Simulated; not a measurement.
# MoGe (quintet): B3LYP, wB97M-V, B2PLYP over vertical spin and charge gaps, def2-QZVPP

How well do these functionals follow the top wave-function level for MoGe (quintet) over vertical spin and charge gaps?

Computed with an electronic-structure code, Gaussian basis. Level: def2-QZVPP, all electrons in the functionals, frozen cores in the correlation of double hybrids and RPA.

Plan: B3LYP, wB97M-V, B2PLYP, at charge 0, quintet; charge 0, triplet; charge 0, septet; charge 1, quartet; charge 1, sextet.

10 further runs of the same task are left out: 10 set aside as unsound or not needed.

### 1 The system

The geometry is a PBE0/def2-TZVP stationary point (not a proven minimum). No spin-orbit coupling is included. Elements past krypton take def2 core potentials. The filled d shell of Ge may be among the frozen orbitals whatever the setting's name suggests; the logs give the count.

2 atoms, charge 0, spin multiplicity 5.

Atoms are counted from 1 here; the program's logs count them from 0.

Bond lengths: Mo1–Ge2 2.455 Å.

No dispersion term is added; wB97M-V holds VV10 nonlocal correlation. B3LYP takes the VWN-RPA correlation.

The geometry shown and the zero of energy belong to the point charge 0, quintet. The yardstick, RCCSD(T), and other wave-function levels (R restricted, U unrestricted, valence and pair active spaces) come from earlier runs.

### 2 B3LYP, charge 0, quintet

Contents of in.yaml:

```yaml
crystal:
  periodic: [false, false, false]
  atoms:
    - {symbol: Mo, position_ang: [0.000000, 0.000000, 0.000000]}
    - {symbol: Ge, position_ang: [0.000000, 0.000000, 2.455200]}
basis:
  gaussian: {orbitals: "def2-QZVPP.json"}
magnetization: {spin_polarized: true, initial_magnetization: 4}
hamiltonian: {xc: {name: B3LYP}}
```

The run is started by

```console
> dft run in.yaml --threads 2 --pin off --events-out ev --progress --plain --max-ram 23808MiB --backend cuda --devices 0, --max-vram 18GiB
```

The log of the run:

```text
Functional definition: B3LYP
  name "B3LYP"
  cite "Stephens, Devlin, Chabalowski & Frisch, J. Phys. Chem. 98, 11623 (1994) doi:10.1021/j100096a001"
  cite "Becke, Phys. Rev. A 38, 3098 (1988) doi:10.1103/PhysRevA.38.3098"
  cite "Lee, Yang & Parr, Phys. Rev. B 37, 785 (1988) doi:10.1103/PhysRevB.37.785"
  cite "Vosko, Wilk & Nusair, Can. J. Phys. 58, 1200 (1980) doi:10.1139/p80-159"
  parameter a0 = 0.2
  parameter ax = 0.72
  parameter ac = 0.81
  exchange = (1 - a0 - ax)*slater_x + ax*b88_x + a0*exact_x
  correlation = (1 - ac)*vwn_rpa_c + ac*lyp_c
955 factors; their error is unknown
mean field evaluation 1: about -58364.3832 eV, gradient 4.3e1 eV
mean field evaluation 2: about -58239.9610 eV, gradient 1.0e2 eV
mean field evaluation 4: about -58368.1283 eV, gradient 2.9e1 eV
mean field evaluation 8: about -58374.0475 eV, gradient 9.8e-1 eV
mean field evaluation 16: about -58374.2169 eV, gradient 9.5e-4 eV
mean field evaluation 32: about -58373.6622 eV, gradient 4.7e0 eV
mean field evaluation 64: about -58373.6622 eV, gradient 4.7e0 eV
mean field -58374.21688962 eV, -2145.2129032282 hartree, gradient 7.1e-6 eV, S^2 6.484742; 6 other end points of the search recorded, 0 dependent functions left out
reference -58374.21707778 eV, -2145.2129101431 hartree; 25, 21 occupied and 145, 149 virtual orbitals, 955 factors
Total energy: -58374.21707778 eV, -2145.2129101431 hartree
```

Run time: 2.3 s. Hardware: 1 × H100 (card shared with other runs) with 2 threads of AMD EPYC 7R13, shared host; peak host memory 0.86 GiB.

From the report: ⟨S²⟩ of the determinant 6.485 (pure quintet: 6.00).

### 3 B3LYP, charge 0, triplet

in.yaml: that of step 2 with these lines changed.

```diff
@@ -7,3 +7,3 @@
   gaussian: {orbitals: "def2-QZVPP.json"}
-magnetization: {spin_polarized: true, initial_magnetization: 4}
+magnetization: {spin_polarized: true, initial_magnetization: 2}
 hamiltonian: {xc: {name: B3LYP}}
```

Launched as before.

The log of the run (excerpt; [...] marks lines left out):

```text
Functional definition: B3LYP
  name "B3LYP"
  cite "Stephens, Devlin, Chabalowski & Frisch, J. Phys. Chem. 98, 11623 (1994) doi:10.1021/j100096a001"
  cite "Becke, Phys. Rev. A 38, 3098 (1988) doi:10.1103/PhysRevA.38.3098"
  cite "Lee, Yang & Parr, Phys. Rev. B 37, 785 (1988) doi:10.1103/PhysRevB.37.785"
  cite "Vosko, Wilk & Nusair, Can. J. Phys. 58, 1200 (1980) doi:10.1139/p80-159"
[...]
955 factors; their error is unknown
[...]
mean field -58373.67274902 eV, -2145.1929064301 hartree, gradient 7.7e-6 eV, S^2 3.561690; 21 other end points of the search recorded, 0 dependent functions left out
reference -58373.67294444 eV, -2145.1929136114 hartree; 24, 22 occupied and 146, 148 virtual orbitals, 955 factors
Total energy: -58373.67294444 eV, -2145.1929136114 hartree
```

Wall time 10 s (1 × H100 (card shared with other runs) with 2 threads of AMD EPYC 7R13, shared host); peak host memory 0.87 GiB.

From the report: ⟨S²⟩ of the determinant 3.562 (pure triplet: 2.00). The determinant is far from a pure spin state, so its energy mixes those of several spin states (harmless only where they are near-degenerate, as at dissociation).

From charge 0, quintet: +52.5 kJ/mol.

### 4 B3LYP, charge 0, septet

in.yaml: that of step 3 with these lines changed.

```diff
@@ -7,3 +7,3 @@
   gaussian: {orbitals: "def2-QZVPP.json"}
-magnetization: {spin_polarized: true, initial_magnetization: 2}
+magnetization: {spin_polarized: true, initial_magnetization: 6}
 hamiltonian: {xc: {name: B3LYP}}
```

Same command.

The log of the run (excerpt; [...] marks lines left out):

```text
Functional definition: B3LYP
  name "B3LYP"
  cite "Stephens, Devlin, Chabalowski & Frisch, J. Phys. Chem. 98, 11623 (1994) doi:10.1021/j100096a001"
  cite "Becke, Phys. Rev. A 38, 3098 (1988) doi:10.1103/PhysRevA.38.3098"
  cite "Lee, Yang & Parr, Phys. Rev. B 37, 785 (1988) doi:10.1103/PhysRevB.37.785"
  cite "Vosko, Wilk & Nusair, Can. J. Phys. 58, 1200 (1980) doi:10.1139/p80-159"
[...]
955 factors; their error is unknown
[...]
mean field -58373.47006616 eV, -2145.1854579721 hartree, gradient 1.0e-5 eV, S^2 12.029644; 6 other end points of the search recorded, 0 dependent functions left out
reference -58373.47025749 eV, -2145.1854650035 hartree; 26, 20 occupied and 144, 150 virtual orbitals, 955 factors
Total energy: -58373.47025749 eV, -2145.1854650035 hartree
```

Wall time 2.6 s (1 × H100 (card shared with other runs) with 2 threads of AMD EPYC 7R13, shared host); peak host memory 0.85 GiB.

From the report: ⟨S²⟩ of the determinant 12.030 (pure septet: 12.00).

From charge 0, quintet: +72.1 kJ/mol.

### 5 B3LYP, charge 1, quartet

in.yaml: that of step 4 with these lines changed.

```diff
@@ -7,3 +7,4 @@
   gaussian: {orbitals: "def2-QZVPP.json"}
-magnetization: {spin_polarized: true, initial_magnetization: 6}
+total_charge: 1
+magnetization: {spin_polarized: true, initial_magnetization: 3}
 hamiltonian: {xc: {name: B3LYP}}
```

The command is unchanged.

The log of the run (excerpt; [...] marks lines left out):

```text
Functional definition: B3LYP
  name "B3LYP"
  cite "Stephens, Devlin, Chabalowski & Frisch, J. Phys. Chem. 98, 11623 (1994) doi:10.1021/j100096a001"
  cite "Becke, Phys. Rev. A 38, 3098 (1988) doi:10.1103/PhysRevA.38.3098"
  cite "Lee, Yang & Parr, Phys. Rev. B 37, 785 (1988) doi:10.1103/PhysRevB.37.785"
  cite "Vosko, Wilk & Nusair, Can. J. Phys. 58, 1200 (1980) doi:10.1139/p80-159"
[...]
955 factors; their error is unknown
[...]
mean field -58366.94232803 eV, -2144.9455680206 hartree, gradient 1.5e-5 eV, S^2 4.538083; 16 other end points of the search recorded, 0 dependent functions left out
reference -58366.94252169 eV, -2144.9455751377 hartree; 24, 21 occupied and 146, 149 virtual orbitals, 955 factors
Total energy: -58366.94252169 eV, -2144.9455751377 hartree
```

Run time: 6.5 s. Hardware: 1 × H100 (card shared with other runs) with 2 threads of AMD EPYC 7R13, shared host; peak host memory 0.86 GiB.

From the report: ⟨S²⟩ of the determinant 4.538 (pure quartet: 3.75). The determinant is far from a pure spin state, so its energy mixes those of several spin states (harmless only where they are near-degenerate, as at dissociation).

From charge 0, quintet: +701.9 kJ/mol.

### 6 B3LYP, charge 1, sextet

in.yaml: that of step 5 with these lines changed.

```diff
@@ -8,3 +8,3 @@
 total_charge: 1
-magnetization: {spin_polarized: true, initial_magnetization: 3}
+magnetization: {spin_polarized: true, initial_magnetization: 5}
 hamiltonian: {xc: {name: B3LYP}}
```

The command is unchanged.

The log of the run (excerpt; [...] marks lines left out):

```text
Functional definition: B3LYP
  name "B3LYP"
  cite "Stephens, Devlin, Chabalowski & Frisch, J. Phys. Chem. 98, 11623 (1994) doi:10.1021/j100096a001"
  cite "Becke, Phys. Rev. A 38, 3098 (1988) doi:10.1103/PhysRevA.38.3098"
  cite "Lee, Yang & Parr, Phys. Rev. B 37, 785 (1988) doi:10.1103/PhysRevB.37.785"
  cite "Vosko, Wilk & Nusair, Can. J. Phys. 58, 1200 (1980) doi:10.1139/p80-159"
[...]
955 factors; their error is unknown
[...]
mean field -58367.19832081 eV, -2144.9549755818 hartree, gradient 4.6e-6 eV, S^2 8.768448; 2 other end points of the search recorded, 0 dependent functions left out
reference -58367.19852164 eV, -2144.9549829623 hartree; 25, 20 occupied and 145, 150 virtual orbitals, 955 factors
Total energy: -58367.19852164 eV, -2144.9549829623 hartree
```

Wall time 2.5 s (1 × H100 (card shared with other runs) with 2 threads of AMD EPYC 7R13, shared host); peak host memory 0.86 GiB.

From the report: ⟨S²⟩ of the determinant 8.768 (pure sextet: 8.75).

From charge 0, quintet: +677.2 kJ/mol.

### 7 wB97M-V, charge 0, quintet

Contents of in.yaml:

```yaml
crystal:
  periodic: [false, false, false]
  atoms:
    - {symbol: Mo, position_ang: [0.000000, 0.000000, 0.000000]}
    - {symbol: Ge, position_ang: [0.000000, 0.000000, 2.455200]}
basis:
  gaussian: {orbitals: "def2-QZVPP.json"}
magnetization: {spin_polarized: true, initial_magnetization: 4}
hamiltonian: {xc: {name: wB97M-V}}
output: {orbitals: {seedname: orbitals}}
```

Launched as before.

The log of the run (excerpt; [...] marks lines left out):

```text
Functional definition: wB97M-V
  name "wB97M-V"
  cite "Mardirossian & Head-Gordon, J. Chem. Phys. 144, 214110 (2016) doi:10.1063/1.4952647"
  cite "Becke, J. Chem. Phys. 107, 8554 (1997) doi:10.1063/1.475007"
  cite "Vydrov & Van Voorhis, J. Chem. Phys. 133, 244103 (2010) doi:10.1063/1.3521275"
  # Of w^i u^j: cxij and so on, Table III.
[...]
  gx(w, u) = 1 - cx + cx01*u + cx10*w
  gss(w, u) = css00 + css04*u^4 + css10*w + css20*w^2 + css43*w^4*u^3
  gos(w, u) = cos00 + cos10*w + (cos20 + cos21*u)*w^2 + (cos60 + cos61*u)*w^6
[...]
      + integral(e_c_pw_mod_opposite_spin*gos(b97_w_opposite, b97_u_opposite)) + vv10(b, c)
928 factors; their error is unknown
176 factors; integrals over basis functions are off by at most 5.8e-5 eV
[...]
mean field -58366.40585503 eV, -2144.9258530015 hartree, gradient 8.8e-6 eV, S^2 6.674043; 10 other end points of the search recorded, 0 dependent functions left out
reference -58366.40589782 eV, -2144.9258545739 hartree; 25, 21 occupied and 145, 149 virtual orbitals, 928 factors
Total energy: -58366.40589782 eV, -2144.9258545739 hartree
```

Wall time 10 s (1 × H100 (card shared with other runs) with 2 threads of AMD EPYC 7R13, shared host); peak host memory 0.99 GiB.

From the report: ⟨S²⟩ of the determinant 6.674 (pure quintet: 6.00). The determinant is far from a pure spin state, so its energy mixes those of several spin states (harmless only where they are near-degenerate, as at dissociation).

### 8 wB97M-V, charge 0, triplet

in.yaml: that of step 7 with these lines changed.

```diff
@@ -7,3 +7,3 @@
   gaussian: {orbitals: "def2-QZVPP.json"}
-magnetization: {spin_polarized: true, initial_magnetization: 4}
+magnetization: {spin_polarized: true, initial_magnetization: 2}
 hamiltonian: {xc: {name: wB97M-V}}
```

Same command.

The log of the run (excerpt; [...] marks lines left out):

```text
Functional definition: wB97M-V
  name "wB97M-V"
  cite "Mardirossian & Head-Gordon, J. Chem. Phys. 144, 214110 (2016) doi:10.1063/1.4952647"
  cite "Becke, J. Chem. Phys. 107, 8554 (1997) doi:10.1063/1.475007"
  cite "Vydrov & Van Voorhis, J. Chem. Phys. 133, 244103 (2010) doi:10.1063/1.3521275"
  # Of w^i u^j: cxij and so on, Table III.
[...]
  gx(w, u) = 1 - cx + cx01*u + cx10*w
  gss(w, u) = css00 + css04*u^4 + css10*w + css20*w^2 + css43*w^4*u^3
  gos(w, u) = cos00 + cos10*w + (cos20 + cos21*u)*w^2 + (cos60 + cos61*u)*w^6
[...]
      + integral(e_c_pw_mod_opposite_spin*gos(b97_w_opposite, b97_u_opposite)) + vv10(b, c)
928 factors; their error is unknown
176 factors; integrals over basis functions are off by at most 5.8e-5 eV
[...]
mean field -58366.01765177 eV, -2144.9115867949 hartree, gradient 1.5e-5 eV, S^2 4.161542; 10 other end points of the search recorded, 0 dependent functions left out
reference -58366.01769877 eV, -2144.9115885222 hartree; 24, 22 occupied and 146, 148 virtual orbitals, 928 factors
Total energy: -58366.01769877 eV, -2144.9115885222 hartree
```

Wall time 16 s (1 × H100 (card shared with other runs) with 2 threads of AMD EPYC 7R13, shared host); peak host memory 0.99 GiB.

From the report: ⟨S²⟩ of the determinant 4.162 (pure triplet: 2.00). The determinant is far from a pure spin state, so its energy mixes those of several spin states (harmless only where they are near-degenerate, as at dissociation).

From charge 0, quintet: +37.5 kJ/mol.

### 9 wB97M-V, charge 0, septet

in.yaml: that of step 8 with these lines changed.

```diff
@@ -7,3 +7,3 @@
   gaussian: {orbitals: "def2-QZVPP.json"}
-magnetization: {spin_polarized: true, initial_magnetization: 2}
+magnetization: {spin_polarized: true, initial_magnetization: 6}
 hamiltonian: {xc: {name: wB97M-V}}
```

Same command.

The log of the run (excerpt; [...] marks lines left out):

```text
Functional definition: wB97M-V
  name "wB97M-V"
  cite "Mardirossian & Head-Gordon, J. Chem. Phys. 144, 214110 (2016) doi:10.1063/1.4952647"
  cite "Becke, J. Chem. Phys. 107, 8554 (1997) doi:10.1063/1.475007"
  cite "Vydrov & Van Voorhis, J. Chem. Phys. 133, 244103 (2010) doi:10.1063/1.3521275"
  # Of w^i u^j: cxij and so on, Table III.
[...]
  gx(w, u) = 1 - cx + cx01*u + cx10*w
  gss(w, u) = css00 + css04*u^4 + css10*w + css20*w^2 + css43*w^4*u^3
  gos(w, u) = cos00 + cos10*w + (cos20 + cos21*u)*w^2 + (cos60 + cos61*u)*w^6
[...]
      + integral(e_c_pw_mod_opposite_spin*gos(b97_w_opposite, b97_u_opposite)) + vv10(b, c)
928 factors; their error is unknown
176 factors; integrals over basis functions are off by at most 5.8e-5 eV
[...]
mean field -58365.87679510 eV, -2144.9064104078 hartree, gradient 7.3e-6 eV, S^2 12.022310; 4 other end points of the search recorded, 0 dependent functions left out
reference -58365.87683991 eV, -2144.9064120546 hartree; 26, 20 occupied and 144, 150 virtual orbitals, 928 factors
Total energy: -58365.87683991 eV, -2144.9064120546 hartree
```

It took 5.5 s on 1 × H100 (card shared with other runs) with 2 threads of AMD EPYC 7R13, shared host; peak host memory 0.99 GiB.

From the report: ⟨S²⟩ of the determinant 12.022 (pure septet: 12.00).

From charge 0, quintet: +51.0 kJ/mol.

### 10 wB97M-V, charge 1, quartet

in.yaml: that of step 9 with these lines changed.

```diff
@@ -7,3 +7,4 @@
   gaussian: {orbitals: "def2-QZVPP.json"}
-magnetization: {spin_polarized: true, initial_magnetization: 6}
+total_charge: 1
+magnetization: {spin_polarized: true, initial_magnetization: 3}
 hamiltonian: {xc: {name: wB97M-V}}
```

Launched as before.

The log of the run (excerpt; [...] marks lines left out):

```text
Functional definition: wB97M-V
  name "wB97M-V"
  cite "Mardirossian & Head-Gordon, J. Chem. Phys. 144, 214110 (2016) doi:10.1063/1.4952647"
  cite "Becke, J. Chem. Phys. 107, 8554 (1997) doi:10.1063/1.475007"
  cite "Vydrov & Van Voorhis, J. Chem. Phys. 133, 244103 (2010) doi:10.1063/1.3521275"
  # Of w^i u^j: cxij and so on, Table III.
[...]
  gx(w, u) = 1 - cx + cx01*u + cx10*w
  gss(w, u) = css00 + css04*u^4 + css10*w + css20*w^2 + css43*w^4*u^3
  gos(w, u) = cos00 + cos10*w + (cos20 + cos21*u)*w^2 + (cos60 + cos61*u)*w^6
[...]
      + integral(e_c_pw_mod_opposite_spin*gos(b97_w_opposite, b97_u_opposite)) + vv10(b, c)
928 factors; their error is unknown
176 factors; integrals over basis functions are off by at most 5.8e-5 eV
[...]
mean field -58359.42874948 eV, -2144.6694491019 hartree, gradient 1.8e-5 eV, S^2 4.989977; 14 other end points of the search recorded, 0 dependent functions left out
reference -58359.42879079 eV, -2144.6694506200 hartree; 24, 21 occupied and 146, 149 virtual orbitals, 928 factors
Total energy: -58359.42879079 eV, -2144.6694506200 hartree
```

Wall time 13 s (1 × H100 (card shared with other runs) with 2 threads of AMD EPYC 7R13, shared host); peak host memory 1 GiB.

From the report: ⟨S²⟩ of the determinant 4.990 (pure quartet: 3.75). The determinant is far from a pure spin state, so its energy mixes those of several spin states (harmless only where they are near-degenerate, as at dissociation).

From charge 0, quintet: +673.2 kJ/mol.

### 11 wB97M-V, charge 1, sextet

in.yaml: that of step 10 with these lines changed.

```diff
@@ -8,3 +8,3 @@
 total_charge: 1
-magnetization: {spin_polarized: true, initial_magnetization: 3}
+magnetization: {spin_polarized: true, initial_magnetization: 5}
 hamiltonian: {xc: {name: wB97M-V}}
```

The command is unchanged.

The log of the run (excerpt; [...] marks lines left out):

```text
Functional definition: wB97M-V
  name "wB97M-V"
  cite "Mardirossian & Head-Gordon, J. Chem. Phys. 144, 214110 (2016) doi:10.1063/1.4952647"
  cite "Becke, J. Chem. Phys. 107, 8554 (1997) doi:10.1063/1.475007"
  cite "Vydrov & Van Voorhis, J. Chem. Phys. 133, 244103 (2010) doi:10.1063/1.3521275"
  # Of w^i u^j: cxij and so on, Table III.
[...]
  gx(w, u) = 1 - cx + cx01*u + cx10*w
  gss(w, u) = css00 + css04*u^4 + css10*w + css20*w^2 + css43*w^4*u^3
  gos(w, u) = cos00 + cos10*w + (cos20 + cos21*u)*w^2 + (cos60 + cos61*u)*w^6
[...]
      + integral(e_c_pw_mod_opposite_spin*gos(b97_w_opposite, b97_u_opposite)) + vv10(b, c)
928 factors; their error is unknown
176 factors; integrals over basis functions are off by at most 5.8e-5 eV
[...]
mean field -58359.68150002 eV, -2144.6787375128 hartree, gradient 6.5e-6 eV, S^2 8.766135; 3 other end points of the search recorded, 0 dependent functions left out
reference -58359.68154885 eV, -2144.6787393074 hartree; 25, 20 occupied and 145, 150 virtual orbitals, 928 factors
Total energy: -58359.68154885 eV, -2144.6787393074 hartree
```

It took 5 s on 1 × H100 (card shared with other runs) with 2 threads of AMD EPYC 7R13, shared host; peak host memory 1 GiB.

From the report: ⟨S²⟩ of the determinant 8.766 (pure sextet: 8.75).

From charge 0, quintet: +648.8 kJ/mol.

### 12 B2PLYP, charge 0, quintet

Contents of in.yaml:

```yaml
crystal:
  periodic: [false, false, false]
  atoms:
    - {symbol: Mo, position_ang: [0.000000, 0.000000, 0.000000]}
    - {symbol: Ge, position_ang: [0.000000, 0.000000, 2.455200]}
basis:
  gaussian: {orbitals: "def2-QZVPP.json"}
magnetization: {spin_polarized: true, initial_magnetization: 4}
hamiltonian: {xc: {name: B2PLYP}}
correlation: {electrons: outside_noble_gas}
```

Launched as before.

The log of the run (excerpt; [...] marks lines left out):

```text
Functional definition: B2PLYP
  name "B2PLYP"
  cite "Grimme, J. Chem. Phys. 124, 034108 (2006) doi:10.1063/1.2148954"
  cite "Becke, Phys. Rev. A 38, 3098 (1988) doi:10.1103/PhysRevA.38.3098"
  cite "Lee, Yang & Parr, Phys. Rev. B 37, 785 (1988) doi:10.1103/PhysRevB.37.785"
[...]
1157 factors; integrals over basis functions are off by at most 9.1e-4 eV
[...]
mean field -58354.16859132 eV, -2144.4761418550 hartree, gradient 2.9e-6 eV, S^2 7.024804; 12 other end points of the search recorded, 0 dependent functions left out
18 core orbitals not correlated: weight in the atoms' cores, before any rotation towards them, 1.000 or more for the frozen orbitals, at most 0.000 for the correlated occupied ones
reference -58354.16870918 eV, -2144.4761461862 hartree; 7, 3 occupied and 145, 149 virtual orbitals, 1157 factors
second order -6.90140796 eV of doubles, -0.00000000 eV of singles
Total energy: -58356.03208933 eV, -2144.5446241436 hartree
```

It took 6.5 s on 1 × H100 (card shared with other runs) with 2 threads of AMD EPYC 7R13, shared host; peak host memory 0.96 GiB.

From the report: ⟨S²⟩ of the determinant 7.025 (pure quintet: 6.00). The determinant is far from a pure spin state, so its energy mixes those of several spin states (harmless only where they are near-degenerate, as at dissociation).

### 13 B2PLYP, charge 0, triplet

in.yaml: that of step 12 with these lines changed.

```diff
@@ -7,3 +7,3 @@
   gaussian: {orbitals: "def2-QZVPP.json"}
-magnetization: {spin_polarized: true, initial_magnetization: 4}
+magnetization: {spin_polarized: true, initial_magnetization: 2}
 hamiltonian: {xc: {name: B2PLYP}}
```

The command is unchanged.

The log of the run (excerpt; [...] marks lines left out):

```text
Functional definition: B2PLYP
  name "B2PLYP"
  cite "Grimme, J. Chem. Phys. 124, 034108 (2006) doi:10.1063/1.2148954"
  cite "Becke, Phys. Rev. A 38, 3098 (1988) doi:10.1103/PhysRevA.38.3098"
  cite "Lee, Yang & Parr, Phys. Rev. B 37, 785 (1988) doi:10.1103/PhysRevB.37.785"
[...]
1157 factors; integrals over basis functions are off by at most 9.1e-4 eV
[...]
mean field -58353.77166630 eV, -2144.4615551295 hartree, gradient 9.8e-7 eV, S^2 4.340833; 13 other end points of the search recorded, 0 dependent functions left out
18 core orbitals not correlated: weight in the atoms' cores, before any rotation towards them, 0.999 or more for the frozen orbitals, at most 0.000 for the correlated occupied ones
reference -58353.77178894 eV, -2144.4615596363 hartree; 6, 4 occupied and 146, 148 virtual orbitals, 1157 factors
second order -6.82445178 eV of doubles, -0.00000000 eV of singles
Total energy: -58355.61439092 eV, -2144.5292740101 hartree
```

Wall time 7 s (1 × H100 (card shared with other runs) with 2 threads of AMD EPYC 7R13, shared host); peak host memory 0.97 GiB.

From the report: ⟨S²⟩ of the determinant 4.341 (pure triplet: 2.00). The determinant is far from a pure spin state, so its energy mixes those of several spin states (harmless only where they are near-degenerate, as at dissociation).

From charge 0, quintet: +40.3 kJ/mol.

(Continued in part 2 of 2.)
